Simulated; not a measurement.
# C8H8O3: a spread of methods and bases

Aim: run C8H8O3 under a spread of inputs, and see what each costs and gives.

Method: the settings change from run to run; program: unnamed code, Gaussian basis.

### 1 The molecule

The geometry comes from an earlier relaxation with PBE0-D4 in a triple-zeta def2 set; it is a stationary point, not always the lowest conformer.

SMILES `COc1cccc(C(=O)O)c1`, 19 atoms, charge 0, spin multiplicity 1.

Atoms are counted from 1 here; the program's logs count them from 0.

Bond lengths: C1–O2 1.407 Å, C1–H12 1.095 Å, C1–H13 1.095 Å, C1–H14 1.088 Å, O2–C3 1.351 Å, C3–C4 1.395 Å, C3–C11 1.388 Å, C4–C5 1.381 Å, C4–H15 1.084 Å, C5–C6 1.387 Å, C5–H16 1.084 Å, C6–C7 1.387 Å, C6–H17 1.082 Å, C7–C8 1.480 Å, C7–C11 1.394 Å, C8–O9 1.204 Å, C8–O10 1.347 Å, O10–H18 0.967 Å and more. Angles: O2–C1–H12 111.5°, O2–C1–H13 111.5°, O2–C1–H14 106.2°, H12–C1–H13 109.1°, H12–C1–H14 109.2°, H13–C1–H14 109.2°, C1–O2–C3 117.8°, O2–C3–C4 116.0°, O2–C3–C11 124.2°, C4–C3–C11 119.8°, C3–C4–C5 120.2°, C3–C4–H15 118.4°, C5–C4–H15 121.4°, C4–C5–C6 120.5°, C4–C5–H16 119.5°, C6–C5–H16 120.0°, C5–C6–C7 119.1°, C5–C6–H17 121.8° and more.

Coordinates:

```xyz
19
C8H8O3
C     0.6574   -1.8563   -2.2297
O    -0.4715   -1.0222   -2.1263
C    -0.5841   -0.2493   -1.0245
C    -1.7161    0.5630   -0.9602
C    -1.9186    1.3889    0.1284
C    -1.0019    1.4215    1.1685
C     0.1229    0.6130    1.1028
C     1.0830    0.6696    2.2281
O     0.9635    1.3683    3.2008
O     2.1370   -0.1533    2.0678
C     0.3404   -0.2257    0.0103
H     0.6951   -2.5833   -1.4114
H     1.5858   -1.2753   -2.2371
H     0.5580   -2.3857   -3.1755
H    -2.4235    0.5272   -1.7801
H    -2.8023    2.0150    0.1657
H    -1.1403    2.0607    2.0305
H     2.6889   -0.0332    2.8523
H     1.2263   -0.8429   -0.0104
```

### 2 BLYP/STO-3G

Input file in.yaml:

```yaml
crystal:
  periodic: [false, false, false]
  atoms:
    - {symbol: C, position_ang: [0.657361, -1.856299, -2.229730]}
    - {symbol: O, position_ang: [-0.471486, -1.022205, -2.126268]}
    - {symbol: C, position_ang: [-0.584060, -0.249312, -1.024462]}
    - {symbol: C, position_ang: [-1.716069, 0.563004, -0.960173]}
    - {symbol: C, position_ang: [-1.918551, 1.388945, 0.128355]}
    - {symbol: C, position_ang: [-1.001945, 1.421459, 1.168451]}
    - {symbol: C, position_ang: [0.122892, 0.613031, 1.102835]}
    - {symbol: C, position_ang: [1.082971, 0.669649, 2.228120]}
    - {symbol: O, position_ang: [0.963510, 1.368297, 3.200786]}
    - {symbol: O, position_ang: [2.137029, -0.153285, 2.067770]}
    - {symbol: C, position_ang: [0.340357, -0.225705, 0.010325]}
    - {symbol: H, position_ang: [0.695111, -2.583281, -1.411351]}
    - {symbol: H, position_ang: [1.585841, -1.275314, -2.237082]}
    - {symbol: H, position_ang: [0.557976, -2.385719, -3.175536]}
    - {symbol: H, position_ang: [-2.423531, 0.527181, -1.780076]}
    - {symbol: H, position_ang: [-2.802310, 2.014972, 0.165662]}
    - {symbol: H, position_ang: [-1.140334, 2.060734, 2.030522]}
    - {symbol: H, position_ang: [2.688931, -0.033231, 2.852279]}
    - {symbol: H, position_ang: [1.226286, -0.842900, -0.010428]}
basis:
  gaussian: {orbitals: STO-3G}
hamiltonian: {xc: {name: BLYP}}
```

Started as:

```console
> dft run in.yaml --threads 4 --pin off --events-out ev --progress --plain --max-ram 46080MiB --backend cpu
```

Standard output:

```text
Functional definition: BLYP
  name "BLYP"
  cite "Becke, Phys. Rev. A 38, 3098 (1988) doi:10.1103/PhysRevA.38.3098"
  cite "Lee, Yang & Parr, Phys. Rev. B 37, 785 (1988) doi:10.1103/PhysRevB.37.785"
  parameter beta = 0.0042
  parameter a = 0.04918
  parameter b = 0.132
  parameter c = 0.2533
  parameter d = 0.349
  exchange = b88_x(beta = beta)
  correlation = lyp_c(a = a, b = b, c = c, d = d)
911 factors; integrals over basis functions are off by at most 5.1e-5 eV
mean field evaluation 1: about -14368.9226 eV, gradient 3.1e1 eV
mean field evaluation 2: about -14351.5227 eV, gradient 9.0e1 eV
mean field evaluation 4: about -14371.7324 eV, gradient 4.8e0 eV
mean field evaluation 8: about -14371.5051 eV, gradient 4.3e-1 eV
mean field evaluation 16: about -14371.5058 eV, gradient 4.1e-4 eV
mean field -14371.50578253 eV, -528.1430961516 hartree, gradient 5.2e-5 eV, S^2 0.000000; 0 other end points of the search recorded, 0 dependent functions left out
reference -14371.50613349 eV, -528.1431090490 hartree; 40, 40 occupied and 23, 23 virtual orbitals, 911 factors
Total energy: -14371.50613349 eV, -528.1431090490 hartree
```

Wall time 0.96 s (4 threads of AMD EPYC 7R13, shared host).

### 3 B2PLYP/def2-mTZVPP

Options: atoms shaken by 0.03 Å, the search for lower states set to off.

Input file in.yaml:

```yaml
crystal:
  periodic: [false, false, false]
  atoms:
    - {symbol: C, position_ang: [0.622751, -1.881269, -2.186479]}
    - {symbol: O, position_ang: [-0.482681, -1.024927, -2.109506]}
    - {symbol: C, position_ang: [-0.618676, -0.225679, -1.024542]}
    - {symbol: C, position_ang: [-1.748788, 0.561980, -0.941946]}
    - {symbol: C, position_ang: [-1.942104, 1.359172, 0.128034]}
    - {symbol: C, position_ang: [-0.991322, 1.456764, 1.187021]}
    - {symbol: C, position_ang: [0.115597, 0.653319, 1.104133]}
    - {symbol: C, position_ang: [1.111192, 0.627834, 2.218082]}
    - {symbol: O, position_ang: [0.981770, 1.282774, 3.232284]}
    - {symbol: O, position_ang: [2.156115, -0.149167, 2.026293]}
    - {symbol: C, position_ang: [0.388510, -0.230522, -0.002169]}
    - {symbol: H, position_ang: [0.722286, -2.575191, -1.330939]}
    - {symbol: H, position_ang: [1.592755, -1.260060, -2.196293]}
    - {symbol: H, position_ang: [0.578186, -2.417842, -3.149435]}
    - {symbol: H, position_ang: [-2.414205, 0.543465, -1.804065]}
    - {symbol: H, position_ang: [-2.800790, 2.011549, 0.112922]}
    - {symbol: H, position_ang: [-1.143056, 2.054052, 2.026613]}
    - {symbol: H, position_ang: [2.703439, -0.054167, 2.867357]}
    - {symbol: H, position_ang: [1.267415, -0.818074, -0.019746]}
basis:
  gaussian: {orbitals: def2-mTZVPP}
hamiltonian: {xc: {name: B2PLYP}}
scf: {lower_state_search: off}
output: {forces: true}
```

The command is unchanged.

Standard output, shortened:

```text
Functional definition: B2PLYP
  name "B2PLYP"
  cite "Grimme, J. Chem. Phys. 124, 034108 (2006) doi:10.1063/1.2148954"
  cite "Becke, Phys. Rev. A 38, 3098 (1988) doi:10.1103/PhysRevA.38.3098"
  cite "Lee, Yang & Parr, Phys. Rev. B 37, 785 (1988) doi:10.1103/PhysRevB.37.785"
[...]
2431 factors; integrals over basis functions are off by at most 1.3e-3 eV
[...]
mean field -14543.36362510 eV, -534.4587553765 hartree, gradient 8.0e-6 eV, S^2 0.000000; 0 other end points of the search recorded, 0 dependent functions left out
11 core orbitals not correlated: weight in the atoms' cores, before any rotation towards them, 1.000 or more for the frozen orbitals, at most 0.000 for the correlated occupied ones
reference -14543.36383136 eV, -534.4587629565 hartree; 29, 29 occupied and 224, 224 virtual orbitals, 2431 factors
second order -57.24617492 eV of doubles, -0.00000000 eV of singles
[...]
Atom 10 at     0.388510    -0.230522    -0.002169 Å, force    -3.093140     2.078573     0.074766 eV/Å
Atom 11 at     0.722286    -2.575191    -1.330939 Å, force    -0.409845     0.166046    -0.393656 eV/Å
Atom 12 at     1.592755    -1.260060    -2.196293 Å, force    -1.239365    -0.833819    -0.058371 eV/Å
Atom 13 at     0.578186    -2.417842    -3.149435 Å, force    -0.231845     0.195293     0.591847 eV/Å
Atom 14 at    -2.414205     0.543465    -1.804065 Å, force    -0.048647     0.007575     0.352229 eV/Å
Atom 15 at    -2.800790     2.011549     0.112922 Å, force    -0.162386     0.059872     0.264114 eV/Å
Atom 16 at    -1.143056     2.054052     2.026613 Å, force    -0.245904     0.952825     1.164751 eV/Å
Atom 17 at     2.703439    -0.054167     2.867357 Å, force    -0.791905    -0.195881    -1.367977 eV/Å
Atom 18 at     1.267415    -0.818074    -0.019746 Å, force     0.475360    -0.374713    -0.055007 eV/Å
Dipole moment:     0.190007    -0.350377    -0.370457 e Å
Checks for a lower state left out: starts, cluster_reference, orbital_swaps, neighbouring_geometries, increment
```

Run time: 27 s. Hardware: 4 threads of AMD EPYC 7R13, shared host; peak memory 1.2 GiB.

Largest force 3.727 eV/Å, dipole 2.61 D.

### 4 B2PLYP/cc-pVDZ

Options: a grid of angular degree 47, high accuracy.

Input file in.yaml:

```yaml
crystal:
  periodic: [false, false, false]
  atoms:
    - {symbol: C, position_ang: [0.657361, -1.856299, -2.229730]}
    - {symbol: O, position_ang: [-0.471486, -1.022205, -2.126268]}
    - {symbol: C, position_ang: [-0.584060, -0.249312, -1.024462]}
    - {symbol: C, position_ang: [-1.716069, 0.563004, -0.960173]}
    - {symbol: C, position_ang: [-1.918551, 1.388945, 0.128355]}
    - {symbol: C, position_ang: [-1.001945, 1.421459, 1.168451]}
    - {symbol: C, position_ang: [0.122892, 0.613031, 1.102835]}
    - {symbol: C, position_ang: [1.082971, 0.669649, 2.228120]}
    - {symbol: O, position_ang: [0.963510, 1.368297, 3.200786]}
    - {symbol: O, position_ang: [2.137029, -0.153285, 2.067770]}
    - {symbol: C, position_ang: [0.340357, -0.225705, 0.010325]}
    - {symbol: H, position_ang: [0.695111, -2.583281, -1.411351]}
    - {symbol: H, position_ang: [1.585841, -1.275314, -2.237082]}
    - {symbol: H, position_ang: [0.557976, -2.385719, -3.175536]}
    - {symbol: H, position_ang: [-2.423531, 0.527181, -1.780076]}
    - {symbol: H, position_ang: [-2.802310, 2.014972, 0.165662]}
    - {symbol: H, position_ang: [-1.140334, 2.060734, 2.030522]}
    - {symbol: H, position_ang: [2.688931, -0.033231, 2.852279]}
    - {symbol: H, position_ang: [1.226286, -0.842900, -0.010428]}
basis:
  gaussian: {orbitals: cc-pVDZ, final_grid: {core_spheres: 20, valence_spheres: 16, degree: 47}}
hamiltonian: {xc: {name: B2PLYP}}
accuracy: high
output: {forces: true}
```

Same command.

Standard output, shortened:

```text
Functional definition: B2PLYP
  name "B2PLYP"
  cite "Grimme, J. Chem. Phys. 124, 034108 (2006) doi:10.1063/1.2148954"
  cite "Becke, Phys. Rev. A 38, 3098 (1988) doi:10.1103/PhysRevA.38.3098"
  cite "Lee, Yang & Parr, Phys. Rev. B 37, 785 (1988) doi:10.1103/PhysRevB.37.785"
[...]
4726 factors; integrals over basis functions are off by at most 1.7e-7 eV
[...]
mean field -14539.93578307 eV, -534.3327845054 hartree, gradient 6.3e-8 eV, S^2 0.000000; 0 other end points of the search recorded, 0 dependent functions left out
11 core orbitals not correlated: weight in the atoms' cores, before any rotation towards them, 1.000 or more for the frozen orbitals, at most 0.000 for the correlated occupied ones
reference -14539.93581635 eV, -534.3327857284 hartree; 29, 29 occupied and 154, 154 virtual orbitals, 4726 factors
second order -53.14090619 eV of doubles, -0.00000000 eV of singles
[...]
Atom 9 at     2.137029    -0.153285     2.067770 Å, force     0.270690    -0.448883    -0.416093 eV/Å
Atom 10 at     0.340357    -0.225705     0.010325 Å, force     0.300428    -0.188349     0.026634 eV/Å
Atom 11 at     0.695111    -2.583281    -1.411351 Å, force     0.041500    -0.195185     0.200236 eV/Å
Atom 12 at     1.585841    -1.275314    -2.237082 Å, force     0.256015     0.119796     0.001337 eV/Å
Atom 13 at     0.557976    -2.385719    -3.175536 Å, force    -0.027653    -0.139774    -0.251106 eV/Å
Atom 14 at    -2.423531     0.527181    -1.780076 Å, force    -0.174739    -0.024724    -0.227602 eV/Å
Atom 15 at    -2.802310     2.014972     0.165662 Å, force    -0.246849     0.172328     0.006302 eV/Å
Atom 16 at    -1.140334     2.060734     2.030522 Å, force    -0.032999     0.164811     0.225131 eV/Å
Atom 17 at     2.688931    -0.033231     2.852279 Å, force     0.120476     0.073447     0.245681 eV/Å
Atom 18 at     1.226286    -0.842900    -0.010428 Å, force     0.220964    -0.138138     0.019925 eV/Å
Dipole moment:     0.216751    -0.351914    -0.322373 e Å
```

It took 42 s on 4 threads of AMD EPYC 7R13, shared host; peak memory 1.8 GiB.

Largest force 1.124 eV/Å, dipole 2.52 D.

### 5 B2PLYP/cc-pVDZ

This run has a point charge of 2.00 e beside it, high accuracy.

in.yaml, as its differences from that of step 4:

```diff
@@ -23,5 +23,4 @@
 basis:
-  gaussian: {orbitals: cc-pVDZ, final_grid: {core_spheres: 20, valence_spheres: 16, degree: 47}}
+  gaussian: {orbitals: cc-pVDZ, point_charges: [{charge: 2.00, position_ang: [5.981, 0.967, -0.840]}]}
 hamiltonian: {xc: {name: B2PLYP}}
 accuracy: high
-output: {forces: true}
```

The command is unchanged.

Standard output, shortened:

```text
Functional definition: B2PLYP
  name "B2PLYP"
  cite "Grimme, J. Chem. Phys. 124, 034108 (2006) doi:10.1063/1.2148954"
  cite "Becke, Phys. Rev. A 38, 3098 (1988) doi:10.1103/PhysRevA.38.3098"
  cite "Lee, Yang & Parr, Phys. Rev. B 37, 785 (1988) doi:10.1103/PhysRevB.37.785"
[...]
4726 factors; integrals over basis functions are off by at most 1.7e-7 eV
[...]
mean field -14540.01476336 eV, -534.3356869776 hartree, gradient 8.2e-8 eV, S^2 0.000000; 0 other end points of the search recorded, 0 dependent functions left out
11 core orbitals not correlated: weight in the atoms' cores, before any rotation towards them, 1.000 or more for the frozen orbitals, at most 0.000 for the correlated occupied ones
reference -14540.01479725 eV, -534.3356882230 hartree; 29, 29 occupied and 154, 154 virtual orbitals, 4726 factors
second order -53.17199299 eV of doubles, -0.00000000 eV of singles
Total energy: -14554.37123536 eV, -534.8632775923 hartree
```

Run time: 16 s. Hardware: 4 threads of AMD EPYC 7R13, shared host; peak memory 1.5 GiB.

### 6 CCSD(T)/ANO-RCC-VTZP

Options: correlated electrons set to outside_noble_gas.

in.yaml, as its differences from that of step 5:

```diff
@@ -23,4 +23,4 @@
 basis:
-  gaussian: {orbitals: cc-pVDZ, point_charges: [{charge: 2.00, position_ang: [5.981, 0.967, -0.840]}]}
-hamiltonian: {xc: {name: B2PLYP}}
-accuracy: high
+  gaussian: {orbitals: ANO-RCC-VTZP}
+hamiltonian: {xc: {name: HF}}
+correlation: {method: ccsd_t, electrons: outside_noble_gas}
```

Started as:

```console
> dft run in.yaml --threads 4 --pin off --events-out ev --progress --plain --max-ram 46080MiB --backend cuda --devices 0, --max-vram 37GiB
```

Standard output, shortened:

```text
Functional definition: HF
  name "HF"
  cite "Fock, Z. Phys. 61, 126 (1930) doi:10.1007/BF01340294"
  parent pbe
[...]
2580 factors; integrals over basis functions are off by at most 1.2e-3 eV
[...]
mean field -14495.59833767 eV, -532.7034134398 hartree, gradient 1.6e-6 eV, S^2 0.000000; 0 other end points of the search recorded, 0 dependent functions left out; unrestricted orbitals would lower it
11 core orbitals not correlated: weight in the atoms' cores, before any rotation towards them, 1.000 or more for the frozen orbitals, at most 0.000 for the correlated occupied ones
reference -14495.59833767 eV, -532.7034134398 hartree; 29, 29 occupied and 402, 402 virtual orbitals, 2580 factors
second order -53.79335153 eV of doubles, -0.00000000 eV of singles
cycle   1  -52.68688684 eV  change     1.1e0 eV  update   1.8e-1
[...]
cycle  12  -54.41421754 eV  change   -1.5e-5 eV  update   7.3e-6
perturbative correction -2.70546991 eV, -0.0994241855 hartree
Total energy: -14552.71802512 eV, -534.8025232366 hartree
Relativity: scalar
```

Run time: 40 s. Hardware: 1 × H100 (card shared with other runs) with 4 threads of AMD EPYC 7R13, shared host; peak host memory 1.2 GiB.

T1 0.014.

### 7 B3LYP/def2-TZVP

This run has atoms shaken by 0.08 Å, D3(BJ) with three-body dispersion.

Input file in.yaml:

```yaml
crystal:
  periodic: [false, false, false]
  atoms:
    - {symbol: C, position_ang: [0.621900, -1.871761, -2.296732]}
    - {symbol: O, position_ang: [-0.468953, -1.046580, -2.215739]}
    - {symbol: C, position_ang: [-0.442854, -0.165222, -1.098294]}
    - {symbol: C, position_ang: [-1.770660, 0.631751, -0.915669]}
    - {symbol: C, position_ang: [-1.861540, 1.270752, 0.115918]}
    - {symbol: C, position_ang: [-0.962093, 1.516831, 1.113334]}
    - {symbol: C, position_ang: [0.093233, 0.756057, 1.308528]}
    - {symbol: C, position_ang: [1.102376, 0.836864, 2.108390]}
    - {symbol: O, position_ang: [1.042807, 1.368334, 3.104514]}
    - {symbol: O, position_ang: [2.189663, -0.187086, 1.964014]}
    - {symbol: C, position_ang: [0.375133, -0.236994, -0.122397]}
    - {symbol: H, position_ang: [0.709572, -2.684322, -1.483673]}
    - {symbol: H, position_ang: [1.598672, -1.260445, -2.332772]}
    - {symbol: H, position_ang: [0.626753, -2.114698, -3.135989]}
    - {symbol: H, position_ang: [-2.437198, 0.597592, -1.892615]}
    - {symbol: H, position_ang: [-2.775083, 1.864917, 0.171565]}
    - {symbol: H, position_ang: [-1.113546, 2.043201, 2.103367]}
    - {symbol: H, position_ang: [2.597143, -0.054547, 2.710969]}
    - {symbol: H, position_ang: [1.229707, -0.878102, -0.092712]}
basis:
  gaussian: {orbitals: def2-TZVP}
hamiltonian: {xc: {name: B3LYP}, dispersion: d3bjatm}
output: {forces: true}
```

Launched as before.

Standard output, shortened:

```text
Functional definition: B3LYP
  name "B3LYP"
  cite "Stephens, Devlin, Chabalowski & Frisch, J. Phys. Chem. 98, 11623 (1994) doi:10.1021/j100096a001"
  cite "Becke, Phys. Rev. A 38, 3098 (1988) doi:10.1103/PhysRevA.38.3098"
  cite "Lee, Yang & Parr, Phys. Rev. B 37, 785 (1988) doi:10.1103/PhysRevB.37.785"
  cite "Vosko, Wilk & Nusair, Can. J. Phys. 58, 1200 (1980) doi:10.1139/p80-159"
[...]
2245 factors; their error is unknown
[...]
mean field -14566.54695887 eV, -535.3107271785 hartree, gradient 2.4e-5 eV, S^2 0.000000; 0 other end points of the search recorded, 0 dependent functions left out
[...]
reference -14566.54730066 eV, -535.3107397390 hartree; 40, 40 occupied and 349, 349 virtual orbitals, 2245 factors
Total energy: -14567.45796231 eV, -535.3442059371 hartree
Atom 0 at     0.621900    -1.871761    -2.296732 Å, force     2.986499     3.708749    12.295684 eV/Å
[...]
Atom 9 at     2.189663    -0.187086     1.964014 Å, force    -5.080894     0.789856    -6.937604 eV/Å
Atom 10 at     0.375133    -0.236994    -0.122397 Å, force     2.306429     1.941668     6.063939 eV/Å
Atom 11 at     0.709572    -2.684322    -1.483673 Å, force    -0.292145     1.099189    -1.307179 eV/Å
Atom 12 at     1.598672    -1.260445    -2.332772 Å, force    -0.967381    -0.591682     0.901929 eV/Å
Atom 13 at     0.626753    -2.114698    -3.135989 Å, force    -0.325040    -5.382987   -13.010656 eV/Å
Atom 14 at    -2.437198     0.597592    -1.892615 Å, force     1.011889     0.106039     2.611573 eV/Å
Atom 15 at    -2.775083     1.864917     0.171565 Å, force    -0.071671     0.094669     0.370009 eV/Å
Atom 16 at    -1.113546     2.043201     2.103367 Å, force    -0.796688     0.492824    -1.681483 eV/Å
Atom 17 at     2.597143    -0.054547     2.710969 Å, force     3.924755     0.923121     6.557372 eV/Å
Atom 18 at     1.229707    -0.878102    -0.092712 Å, force     0.264476    -0.038407     0.196083 eV/Å
Dipole moment:    -0.169154    -0.045355    -0.302256 e Å
```

Wall time 2.6 s (1 × H100 (card shared with other runs) with 4 threads of AMD EPYC 7R13, shared host).

Largest force 14.084 eV/Å, dipole 1.68 D.

### 8 PBE-QIDH/def2-SVPD

Input file in.yaml:

```yaml
crystal:
  periodic: [false, false, false]
  atoms:
    - {symbol: C, position_ang: [0.657361, -1.856299, -2.229730]}
    - {symbol: O, position_ang: [-0.471486, -1.022205, -2.126268]}
    - {symbol: C, position_ang: [-0.584060, -0.249312, -1.024462]}
    - {symbol: C, position_ang: [-1.716069, 0.563004, -0.960173]}
    - {symbol: C, position_ang: [-1.918551, 1.388945, 0.128355]}
    - {symbol: C, position_ang: [-1.001945, 1.421459, 1.168451]}
    - {symbol: C, position_ang: [0.122892, 0.613031, 1.102835]}
    - {symbol: C, position_ang: [1.082971, 0.669649, 2.228120]}
    - {symbol: O, position_ang: [0.963510, 1.368297, 3.200786]}
    - {symbol: O, position_ang: [2.137029, -0.153285, 2.067770]}
    - {symbol: C, position_ang: [0.340357, -0.225705, 0.010325]}
    - {symbol: H, position_ang: [0.695111, -2.583281, -1.411351]}
    - {symbol: H, position_ang: [1.585841, -1.275314, -2.237082]}
    - {symbol: H, position_ang: [0.557976, -2.385719, -3.175536]}
    - {symbol: H, position_ang: [-2.423531, 0.527181, -1.780076]}
    - {symbol: H, position_ang: [-2.802310, 2.014972, 0.165662]}
    - {symbol: H, position_ang: [-1.140334, 2.060734, 2.030522]}
    - {symbol: H, position_ang: [2.688931, -0.033231, 2.852279]}
    - {symbol: H, position_ang: [1.226286, -0.842900, -0.010428]}
basis:
  gaussian: {orbitals: def2-SVPD}
hamiltonian: {xc: {name: PBE-QIDH}}
output: {forces: true}
```

The command is unchanged.

Standard output, shortened:

```text
Functional definition: PBE-QIDH
  name "PBE-QIDH"
  cite "Brémond, Sancho-García, Pérez-Jiménez & Adamo, J. Chem. Phys. 141, 031101 (2014) doi:10.1063/1.4890314"
  cite "Perdew, Burke & Ernzerhof, Phys. Rev. Lett. 77, 3865 (1996) doi:10.1103/PhysRevLett.77.3865"
[...]
2913 factors; integrals over basis functions are off by at most 1.2e-3 eV
[...]
mean field -14518.94682754 eV, -533.5614546164 hartree, gradient 7.5e-6 eV, S^2 0.000000; 0 other end points of the search recorded, 0 dependent functions left out
11 core orbitals not correlated: weight in the atoms' cores, before any rotation towards them, 1.000 or more for the frozen orbitals, at most 0.000 for the correlated occupied ones
reference -14518.94684634 eV, -533.5614553072 hartree; 29, 29 occupied and 253, 253 virtual orbitals, 2913 factors
second order -51.25427862 eV of doubles, -0.00000000 eV of singles
[...]
Atom 9 at     2.137029    -0.153285     2.067770 Å, force    -0.054612     0.191936     0.243195 eV/Å
Atom 10 at     0.340357    -0.225705     0.010325 Å, force     0.153721    -0.126736    -0.033995 eV/Å
Atom 11 at     0.695111    -2.583281    -1.411351 Å, force    -0.029298    -0.034591     0.062926 eV/Å
Atom 12 at     1.585841    -1.275314    -2.237082 Å, force     0.039659     0.066630    -0.001011 eV/Å
Atom 13 at     0.557976    -2.385719    -3.175536 Å, force     0.003665    -0.030892    -0.044872 eV/Å
Atom 14 at    -2.423531     0.527181    -1.780076 Å, force    -0.077414    -0.007080    -0.094698 eV/Å
Atom 15 at    -2.802310     2.014972     0.165662 Å, force    -0.108713     0.076263     0.003321 eV/Å
Atom 16 at    -1.140334     2.060734     2.030522 Å, force    -0.020706     0.082127     0.107664 eV/Å
Atom 17 at     2.688931    -0.033231     2.852279 Å, force    -0.085055    -0.060797    -0.187326 eV/Å
Atom 18 at     1.226286    -0.842900    -0.010428 Å, force     0.109938    -0.065865     0.014278 eV/Å
Dipole moment:     0.177490    -0.351654    -0.364253 e Å
```

Wall time 4.7 s (1 × H100 (card shared with other runs) with 4 threads of AMD EPYC 7R13, shared host); peak host memory 2.2 GiB.

Largest force 0.315 eV/Å, dipole 2.58 D.

(Part 1 of 2 ends here.)
